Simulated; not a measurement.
# Sn on Ge (Germanium) (111), part 4 of 4

Aim: for Ge (Germanium), cut and relax a (111) slab, then compare the adsorption sites of Sn.

DFT PBE+D3(BJ), scalar-relativistic, plane waves, PAW. Earlier steps stand in the parts before.

### Step 6. Start: Sn, bridge (Ge-Ge)

File input.yaml:

```yaml
crystal:
  lattice:
    - [6.9803003286, 0.0, 0.0]
    - [-3.4901501643, 6.0451174106, 0.0]
    - [0.0, 0.0, 27.9837265456]
  atoms:
    - { symbol: H, position: [0.6666666667, 0.3333333333, 0.3037479653] }
    - { symbol: H, position: [0.0, 0.0, 0.3037479653] }
    - { symbol: H, position: [0.3333333333, 0.6666666667, 0.3037479653] }
    - { symbol: Ge, position: [0.6666666667, 0.3333333333, 0.3602093518] }
    - { symbol: Ge, position: [0.0, 0.0, 0.3602093518] }
    - { symbol: Ge, position: [0.3333333333, 0.6666666667, 0.3602093518] }
    - { symbol: Ge, position: [0.0, 0.3333333333, 0.3896063044] }
    - { symbol: Ge, position: [0.3333333333, 0.0, 0.3896063044] }
    - { symbol: Ge, position: [0.6666666667, 0.6666666667, 0.3896063044] }
    - { symbol: Ge, position: [0.0, 0.3333333333, 0.4776728583] }
    - { symbol: Ge, position: [0.3333333333, 0.0, 0.4776728583] }
    - { symbol: Ge, position: [0.6666666667, 0.6666666667, 0.4776728583] }
    - { symbol: Ge, position: [0.3333333333, 0.3333333333, 0.5068570558] }
    - { symbol: Ge, position: [0.6666666667, 0.0, 0.5068570558] }
    - { symbol: Ge, position: [0.0, 0.6666666667, 0.5068570558] }
    - { symbol: Ge, position: [0.3333333333, 0.3333333333, 0.5959399554] }
    - { symbol: Ge, position: [0.6666666667, 0.0, 0.5959399554] }
    - { symbol: Ge, position: [0.0, 0.6666666667, 0.5959399554] }
    - { symbol: Ge, position: [0.6666666667, 0.3333333333, 0.6235800712] }
    - { symbol: Ge, position: [0.0, 0.0, 0.6235800712] }
    - { symbol: Ge, position: [0.3333333333, 0.6666666667, 0.6235800712] }
    - { symbol: Sn, position: [0.5, 0.3333333333, 0.7064853982] }
basis:
  ecutwfc: 420
kpoints:
  mp_grid: { grid: [6, 6, 1] }
hamiltonian:
  xc: pbe
  dispersion: d3bj
scf:
  occupations: { method: gaussian, width: 0.1 }
output:
  forces: true
  eigenvalues: true
relax:
  adjacent_minimum: "off"
  f_tol: 0.03
  max_steps: 70
  constraints: [{ sites: [0, 1, 2, 3, 4, 5, 6, 7, 8] }]
efield:
  axis: 3
  dipole_correction: true
```

Launch:

```bash
> dft run input.yaml --threads 4 --pin off --max-ram 10240MiB --backend cpu --events-out ev --progress --plain --runs-dir out
```

The log of the run:

```text
Warning: RAYON_NUM_THREADS=4 ignored (pool sized by the plan → 4); use --threads N
Engine: dft, aarch64-unknown-linux-gnu
Pseudopotentials: kind: paw
Pseudopotential: H, paw, valence charge 1, recommended cutoff 420 eV (normal), H.paw
Pseudopotential: Ge, paw, valence charge 14, recommended cutoff 420 eV (normal), Ge.paw
Pseudopotential: Sn, paw, valence charge 14, recommended cutoff 420 eV (normal), Sn.paw
Functional definition: PBE
  parameter kappa = 0.804
  parameter beta = 0.06672455060314922
  exchange = pbe_x(kappa = kappa, mu = beta*pi^2/3)
  correlation = pbe_c(beta = beta)
Crystal: 22 atoms, lattice volume = 1180.822 Å³
Basis set: ecut = 420 eV, 23079 PW (Γ), exchange–correlation on 96×96×384 points (8 copies of the dense FFT grid, shifted against one another)
Bands: 162, of which v1, the nominal top of the filled ones, is band 135 counted from 1 (134 counted from 0)
Symmetry: 2 space group operations
Space group: Cm (ITA 8), of the structure as read, at distance tolerance 1.1e-4 Å
k-points: 13 of 36 (time reversal used)
Non-local potential: H, projectors of the file, l = 0: 2, l = 1: 1
Non-local potential: Ge, projectors of the file, l = 0: 2, l = 1: 2, l = 2: 3, l = 3: 1
Non-local potential: Sn, projectors of the file, l = 0: 2, l = 1: 2, l = 2: 2, l = 3: 2
PAW form: soft (Blöchl's): semilocal exchange-correlation on the pseudo side does not see the compensation charge
PAW one-centre angular grid: H, 110 points (default); XC on 64 Gauss nodes
PAW one-centre angular grid: Ge, 590 points (default); XC on 64 Gauss nodes
PAW one-centre angular grid: Sn, 590 points (default); XC on 64 Gauss nodes
Initial density: superposition of atomic densities (neutral atoms: chi_scale 0, normalization atom), corrected by the library's trained network
Initial wavefunctions: pseudopotential atomic-orbital guess
Functional: x = pbe(κ = 0.804, μ = 0.2195149727645171), c = pbe(β = 0.06672455060314922)
SCF iter   1: F=—  HF=-83382.084005 eV  |F-HF|=—  |Δ(HF+E_count)|=         —  Δρ=2.11e-3  dr2=3.07e-1  ethr=1.77e-3  p=0.133 e·Å  D=2.03e-2 V/Å  ΔV_dip=-0.57 eV  dr2_dipole=8.05e-5  V_vac-E_F(+/−)=3.92/4.49 eV  ⟨swp⟩=6.0  Hψ=7788  notcnv=0  defer=52
efield: sawtooth ramp at fractional position 0.9551 (placed from the atoms, in the widest stretch of the axis that holds none; the zero of the levels goes with the place), width 0.1000; the density the first Hamiltonian is built on has a dipole p = 0.133 e·Å; the dipole correction subtracts the counter field D = 2.03e-2 V/Å, which shifts the + side's vacuum level by -0.57 eV against the − side's; the planar-averaged density in the ramp window peaks in size at 2.8e-5 e/Å³
preconditioner: auto → LDOS  [metal: Δε(μ)=0.035 eV  Ē_g=21.717 eV  σ=0.100 eV  W_gap=0.20  n_scr=216 (ndim 8)  ℏωp=17.7 eV  f_vac=0.576  D(μ)=6.54/eV (n_scr^D=8)  β→1.0]
SCF iter   2: F=—  HF=-83382.061385 eV  |F-HF|=—  |Δ(HF+E_count)|=   2.26e-2  Δρ=1.65e-3  dr2=1.37e-1  ethr=1.14e-4  p=0.111 e·Å  D=1.70e-2 V/Å  ΔV_dip=-0.48 eV  dr2_dipole=9.38e-3  V_vac-E_F(+/−)=3.97/4.44 eV  ⟨swp⟩=2.0  Hψ=3096  notcnv=0  defer=270
SCF iter   3: F=—  HF=-83382.044733 eV  |F-HF|=—  |Δ(HF+E_count)|=   1.67e-2  Δρ=5.30e-4  dr2=1.79e-2  ethr=5.09e-5  p=0.115 e·Å  D=1.76e-2 V/Å  ΔV_dip=-0.49 eV  dr2_dipole=3.35e-4  V_vac-E_F(+/−)=3.94/4.43 eV  ⟨swp⟩=2.0  Hψ=2450  notcnv=0  defer=270
SCF iter   4: F=—  HF=-83382.042723 eV  |F-HF|=—  |Δ(HF+E_count)|=   2.01e-3  Δρ=2.82e-4  dr2=3.38e-3  ethr=6.64e-6  p=0.115 e·Å  D=1.77e-2 V/Å  ΔV_dip=-0.49 eV  dr2_dipole=2.63e-5  V_vac-E_F(+/−)=3.94/4.44 eV  ⟨swp⟩=2.0  Hψ=2684  notcnv=0  defer=148
SCF iter   5: F=—  HF=-83382.042315 eV  |F-HF|=—  |Δ(HF+E_count)|=   4.08e-4  Δρ=1.44e-4  dr2=1.19e-3  ethr=1.26e-6  p=0.116 e·Å  D=1.78e-2 V/Å  ΔV_dip=-0.50 eV  dr2_dipole=2.19e-4  V_vac-E_F(+/−)=3.94/4.44 eV  ⟨swp⟩=2.0  Hψ=2418  notcnv=0  defer=148
SCF iter   6: F=—  HF=-83382.042188 eV  |F-HF|=—  |Δ(HF+E_count)|=   1.27e-4  Δρ=7.01e-5  dr2=3.14e-4  ethr=4.42e-7  p=0.115 e·Å  D=1.77e-2 V/Å  ΔV_dip=-0.50 eV  dr2_dipole=6.70e-5  V_vac-E_F(+/−)=3.95/4.44 eV  ⟨swp⟩=2.0  Hψ=2417  notcnv=0  defer=148
SCF iter   7: F=—  HF=-83382.042168 eV  |F-HF|=—  |Δ(HF+E_count)|=   2.07e-5  Δρ=2.79e-5  dr2=4.64e-5  ethr=1.17e-7  p=0.115 e·Å  D=1.76e-2 V/Å  ΔV_dip=-0.49 eV  dr2_dipole=1.37e-5  V_vac-E_F(+/−)=3.95/4.44 eV  ⟨swp⟩=2.0  Hψ=2186  notcnv=0  defer=148
SCF iter   8: F=-83382.042163 eV  HF=-83382.042168 eV  |F-HF|=4.47e-6  |Δ(HF+E_count)|=   2.30e-7  Δρ=1.15e-5  dr2=6.29e-6  ethr=8.36e-9  p=0.115 e·Å  D=1.75e-2 V/Å  ΔV_dip=-0.49 eV  dr2_dipole=1.65e-6  V_vac-E_F(+/−)=3.95/4.44 eV  ⟨swp⟩=13.2  Hψ=9338  notcnv=0
SCF 1 converged in 8 iterations: F = -83382.042163 eV  dr2 = 6.29e-6
relax step   1: F+E_penalty+E_count = -83382.04216341 eV  Δ(F+E_penalty+E_count) = +0.000e0 eV  max|allowed force component| = 8.713e-1 eV/Å  Δτ_max = 0.0000 Å  (8 SCF iters, dr2 threshold 2.25e-5 eV, accepted)
[... from here on, the SCF cycles and remarks between the steps are left out ...]
relax step   2: F+E_penalty+E_count = -83382.41636934 eV  Δ(F+E_penalty+E_count) = -3.742e-1 eV  max|allowed force component| = 8.956e-1 eV/Å  Δτ_max = 0.1950 Å  (6 SCF iters, dr2 threshold 4.75e-5 eV, accepted)
relax step   3: F+E_penalty+E_count = -83382.73849692 eV  Δ(F+E_penalty+E_count) = -3.221e-1 eV  max|allowed force component| = 8.678e-1 eV/Å  Δτ_max = 0.1950 Å  (6 SCF iters, dr2 threshold 5.01e-5 eV, accepted)
relax step   4: F+E_penalty+E_count = -83382.97932394 eV  Δ(F+E_penalty+E_count) = -2.408e-1 eV  max|allowed force component| = 6.007e-1 eV/Å  Δτ_max = 0.1950 Å  (5 SCF iters, dr2 threshold 1.00e-4 eV, accepted)
relax step   5: F+E_penalty+E_count = -83383.14499909 eV  Δ(F+E_penalty+E_count) = -1.657e-1 eV  max|allowed force component| = 4.071e-1 eV/Å  Δτ_max = 0.1947 Å  (6 SCF iters, dr2 threshold 1.00e-4 eV, accepted)
relax step   6: F+E_penalty+E_count = -83383.25714184 eV  Δ(F+E_penalty+E_count) = -1.121e-1 eV  max|allowed force component| = 2.056e-1 eV/Å  Δτ_max = 0.1949 Å  (6 SCF iters, dr2 threshold 7.61e-5 eV, accepted)
relax step   7: F+E_penalty+E_count = -83383.29040642 eV  Δ(F+E_penalty+E_count) = -3.326e-2 eV  max|allowed force component| = 1.608e-1 eV/Å  Δτ_max = 0.1925 Å  (6 SCF iters, dr2 threshold 1.08e-5 eV, accepted)
relax step   8: F+E_penalty+E_count = -83383.29703228 eV  Δ(F+E_penalty+E_count) = -6.626e-3 eV  max|allowed force component| = 3.310e-2 eV/Å  Δτ_max = 0.0599 Å  (6 SCF iters, dr2 threshold 6.60e-6 eV, accepted)
relax step   9: F+E_penalty+E_count = -83383.29752588 eV  Δ(F+E_penalty+E_count) = -4.936e-4 eV  max|allowed force component| = 1.994e-2 eV/Å  Δτ_max = 0.0283 Å  (7 SCF iters, accepted)
SCF converged after 7 iterations
Free energy (F): -83383.297526 eV
Harris-Foulkes:  -83383.297526 eV  (|F-HF|=2.18e-8)
Internal energy: -83383.271893 eV  (E = F + TS)
E sigma→0 (E₀):  -83383.284709 eV
Entropy (-TS):   -0.025633 eV (-1.165 meV/atom)
Fermi energy:    0.492201 eV
Dipole field:    D = 0.011451 V/Å  (p = 0.074722 e·Å, saw-weighted, corrected)
Work function:   Φ+ = 4.0760 eV   Φ− = 4.3965 eV
Levels:          The Fermi level and band energies are counted from a zero that moves with the ramp; work functions are not
--- Per-component energies (eV) ---
  E_band       = -4889.932342
  E_kinetic    = 2220.606291
  E_local      = -332702.364862  (includes V_loc(G=0)·N_el)
  E_nonlocal   = 7500.823131
  E_hartree    = 162677.880639
  E_xc         = -1763.026125
  E_vxc        = -1284.152565  (∫ρ·V_xc dr)
  E_paw        = -40490.375233  (= ΣΔE_a)
  E_vpaw       = -5981.036423  (= ΣTr[D̂ρ^β])
  E_aug_tail   = 0.001762  (compensation charges beyond the density's cutoff)
  E_efield     = 0.000428  (sawtooth field / dipole correction)
  E_vefield    = 0.360759  (∫n·V_field dr)
  E_ewald      = 119177.728005
  E_disp       = -4.545930  (pairwise vdW)
  E_smearing   = -0.025633  (= −TS)
  E_closure    = -0.000000  (closes the sum)
  Σ components = -83383.297526   (vs F -83383.297526, Δ=0.00e0)
--- Forces (eV/Å), atoms counted from 1 ---
  atom   1  H     -0.05862789     0.00000000     0.30677347
  atom   2  H      0.02968146     0.05102279     0.30677841
  atom   3  H      0.02968146    -0.05102279     0.30677841
  atom   4  Ge     0.05814830     0.00000000    -0.13427750
  atom   5  Ge    -0.02887975    -0.05014042    -0.13285021
  atom   6  Ge    -0.02887975     0.05014042    -0.13285021
  atom   7  Ge    -0.18144493     0.00000000    -0.16802216
  atom   8  Ge     0.09173328    -0.15659784    -0.16742848
  atom   9  Ge     0.09173328     0.15659784    -0.16742848
  atom  10  Ge    -0.00686503     0.00000000    -0.00466164
  atom  11  Ge    -0.00358318     0.00083895     0.00077812
  atom  12  Ge    -0.00358318    -0.00083895     0.00077812
  atom  13  Ge     0.01993990     0.00000000     0.00034963
  atom  14  Ge    -0.00100219     0.00103852     0.00485850
  atom  15  Ge    -0.00100219    -0.00103852     0.00485850
  atom  16  Ge     0.00834373     0.00000000     0.00416477
  atom  17  Ge    -0.00316837     0.00362998    -0.00329445
  atom  18  Ge    -0.00316837    -0.00362998    -0.00329445
  atom  19  Ge    -0.00217682     0.00000000    -0.01242858
  atom  20  Ge    -0.00309841     0.00812902    -0.00507488
  atom  21  Ge    -0.00309841    -0.00812902    -0.00507488
  atom  22  Sn    -0.00075431     0.00000000     0.00059551
  max |Σ_I F_I| component: 7.14e-5 eV/Å
--- Band table (eV; the first three rows and the last of 13) ---
  k-point 0: bands = ["-24.1930", "-24.1930", "-24.1658", "-24.1656", "-24.1604", "-24.1583", "-24.1581", "-24.1579", "-24.1530", "-24.1483", "-24.1232", "-24.1202", "-24.1202", "-24.1034", "-24.0939", "-24.0938", "-24.0829", "-24.0828", "-24.0641", "-24.0641", "-24.0489", "-24.0487", "-24.0452", "-24.0452", "-24.0425", "-24.0425", "-24.0394", "-24.0242", "-24.0190", "-24.0188", "-24.0156", "-24.0153", "-24.0130", "-23.9999", "-23.9999", "-23.9948", "-23.9948", "-23.9873", "-23.9815", "-23.9815", "-23.9744", "-23.9743", "-23.9721", "-23.9718", "-23.9671", "-23.9671", "-23.9614", "-23.9362", "-23.9362", "-23.9354", "-23.9346", "-23.9301", "-23.9300", "-23.9222", "-23.9072", "-23.9055", "-23.9054", "-23.8961", "-23.8821", "-23.8819", "-23.8700", "-23.8700", "-23.8458", "-23.8457", "-23.8440", "-23.8439", "-23.8277", "-23.8277", "-23.8147", "-23.8142", "-23.8118", "-23.8111", "-23.7447", "-23.7365", "-23.7363", "-23.7309", "-23.7215", "-23.7153", "-23.7152", "-23.7142", "-23.6964", "-23.6913", "-23.6911", "-23.6758", "-23.6756", "-23.6229", "-23.6133", "-23.6131", "-23.5629", "-23.5626", "-20.8973", "-20.8902", "-20.8901", "-20.8395", "-20.8394", "-11.7127", "-11.0711", "-10.3601", "-9.0507", "-9.0494", "-9.0454", "-8.8094", "-8.4219", "-8.4216", "-7.6257", "-7.6228", "-7.5129", "-7.0776", "-7.0760", "-6.9988", "-6.6463", "-5.7672", "-4.2159", "-3.7451", "-3.7446", "-3.4218", "-3.3951", "-3.2949", "-3.2947", "-2.8954", "-2.8949", "-2.1516", "-2.0262", "-1.9154", "-1.9153", "-1.7245", "-0.8090", "-0.8080", "-0.4857", "-0.4857", "0.0376", "0.0390", "0.3370", "0.4860", "0.4878", "0.8727", "1.0082", "1.4453", "2.1991", "2.2041", "2.2054", "2.7387", "3.1544", "3.1555", "3.5443", "3.5450", "3.6768", "3.6787", "3.7277", "3.9089", "4.2534", "4.2544", "4.4624", "4.4694", "4.5771", "4.6732", "4.7963", "5.0898", "5.0912", "5.1200", "5.6858", "5.8916"]
[... 3 lines left out ...]
--- Relaxed structure (9 steps of the walk, 9 accepted, 0 SCFs on fresh bases) ---
  F+E_penalty+E_count = -83383.29752588 eV   max|allowed force component| = 1.994e-2 eV/Å
  atoms:
    - { symbol: H, position: [0.666666666716667, 0.33333333333333337, 0.3037479653] }
    - { symbol: H, position: [-3.333335249236766e-11, -1.6666642813331385e-11, 0.3037479653] }
    - { symbol: H, position: [0.33333333331666676, 0.6666666666833335, 0.3037479653] }
    - { symbol: Ge, position: [0.666666666716667, 0.33333333333333337, 0.3602093518] }
    - { symbol: Ge, position: [-3.333335249236766e-11, -1.6666642813331385e-11, 0.3602093518] }
    - { symbol: Ge, position: [0.33333333331666676, 0.6666666666833335, 0.3602093518] }
    - { symbol: Ge, position: [1.6666695801248466e-11, 0.33333333333333337, 0.3896063044] }
    - { symbol: Ge, position: [0.3333333333166667, -1.6666642813331385e-11, 0.3896063044] }
    - { symbol: Ge, position: [0.6666666666666669, 0.6666666666833335, 0.3896063044] }
    - { symbol: Ge, position: [-0.009150121163267827, 0.33333333333333337, 0.4776389413745258] }
    - { symbol: Ge, position: [0.3335735518201222, -0.008996723008688395, 0.47764053115894173] }
    - { symbol: Ge, position: [0.6759036081621441, 0.6756633896753553, 0.47764053115894173] }
    - { symbol: Ge, position: [0.33307740987385814, 0.33333333333333337, 0.49645428855438467] }
    - { symbol: Ge, position: [0.6668309709933044, -0.0001064757873351745, 0.5113835692522556] }
    - { symbol: Ge, position: [0.00027078011397269064, 0.6667731424540021, 0.5113835692522556] }
    - { symbol: Ge, position: [0.3340391861125097, 0.33333333333333337, 0.5826841903528736] }
    - { symbol: Ge, position: [0.6676491038104496, 8.017139187302181e-5, 0.6018351662684593] }
    - { symbol: Ge, position: [0.0009022657519096033, 0.6665864952747939, 0.6018351662684593] }
    - { symbol: Ge, position: [0.6442189826393866, 0.33333333333333337, 0.6265833069799689] }
    - { symbol: Ge, position: [0.024035361998235347, 0.02297537243955949, 0.6265462670019561] }
    - { symbol: Ge, position: [0.33439332289200935, 0.6436912942271075, 0.6265462670019561] }
    - { symbol: Sn, position: [0.3339732773701106, 0.33333333333333337, 0.69252074352618] }
```

Wall time 23 min (4 threads of Arm Neoverse N1, shared host); peak memory 4.4 GiB.

The steps of the relaxation:

| step | E - E(step 1) (eV/cell) | largest force component (eV/Å) |
| --- | --- | --- |
| 1 | 0.0000 | 0.8713 |
| 2 | -0.3742 | 0.8956 |
| 3 | -0.6963 | 0.8678 |
| 4 | -0.9372 | 0.6007 |
| 5 | -1.1028 | 0.4071 |
| 6 | -1.2150 | 0.2056 |
| 7 | -1.2482 | 0.1608 |
| 8 | -1.2549 | 0.0331 |
| 9 | -1.2554 | 0.0199 |

Step 1 is the start.

This gives work function 4.08 eV (top face), 4.40 eV (bottom face); dipole along +c 0.075 e·Å per cell.

### Step 7. Sn: energies by site

No run of the free adsorbate is at hand at this level, so energies count from the lowest end. Places are fractions of a and b; there is one adsorbate per 42.2 Å². Heights count from the highest slab atom, and bonded means within 1.25 times the sum of covalent radii.

```tsv
start	ends at	energy over the lowest (eV)	height (Å)	shortest contact (Å)	Δφ, top (eV)	Δ dipole (e·Å)
top (Ge) at (0.33, 0.67)	(0.33, 0.67), 1 bonded	1.54	1.93	Sn–Ge 2.58	-0.24	+0.132
hollow (nearest Ge) at (0.00, 0.33)	(0.00, 0.33), 3 bonded	0.35	1.80	Sn–Ge 2.90	-0.50	+0.144
bridge (Ge-Ge) at (0.50, 0.33)	(0.33, 0.33), 4 bonded	0.00	1.85	Sn–Ge 2.85	-0.46	+0.117
```

### Step 8. What came out

This closing draws on all 4 parts.

```
                   quantity                                                 value
  clean slab: work function             4.54 eV (top face), 4.36 eV (bottom face)
clean slab: dipole along +c                                   -0.042 e·Å per cell
             Sn: lowest end  from the bridge (Ge-Ge) start, 4 bonded, 1.85 Å high
```

**Reading.** On the way to the lowest end the anchoring atom slid 1.2 Å from where it was put. It lowers the work function by 0.46 eV, as a dipole layer with its positive end outwards does. A start on a symmetric site keeps its symmetry, so an end may be a saddle point and not a minimum.
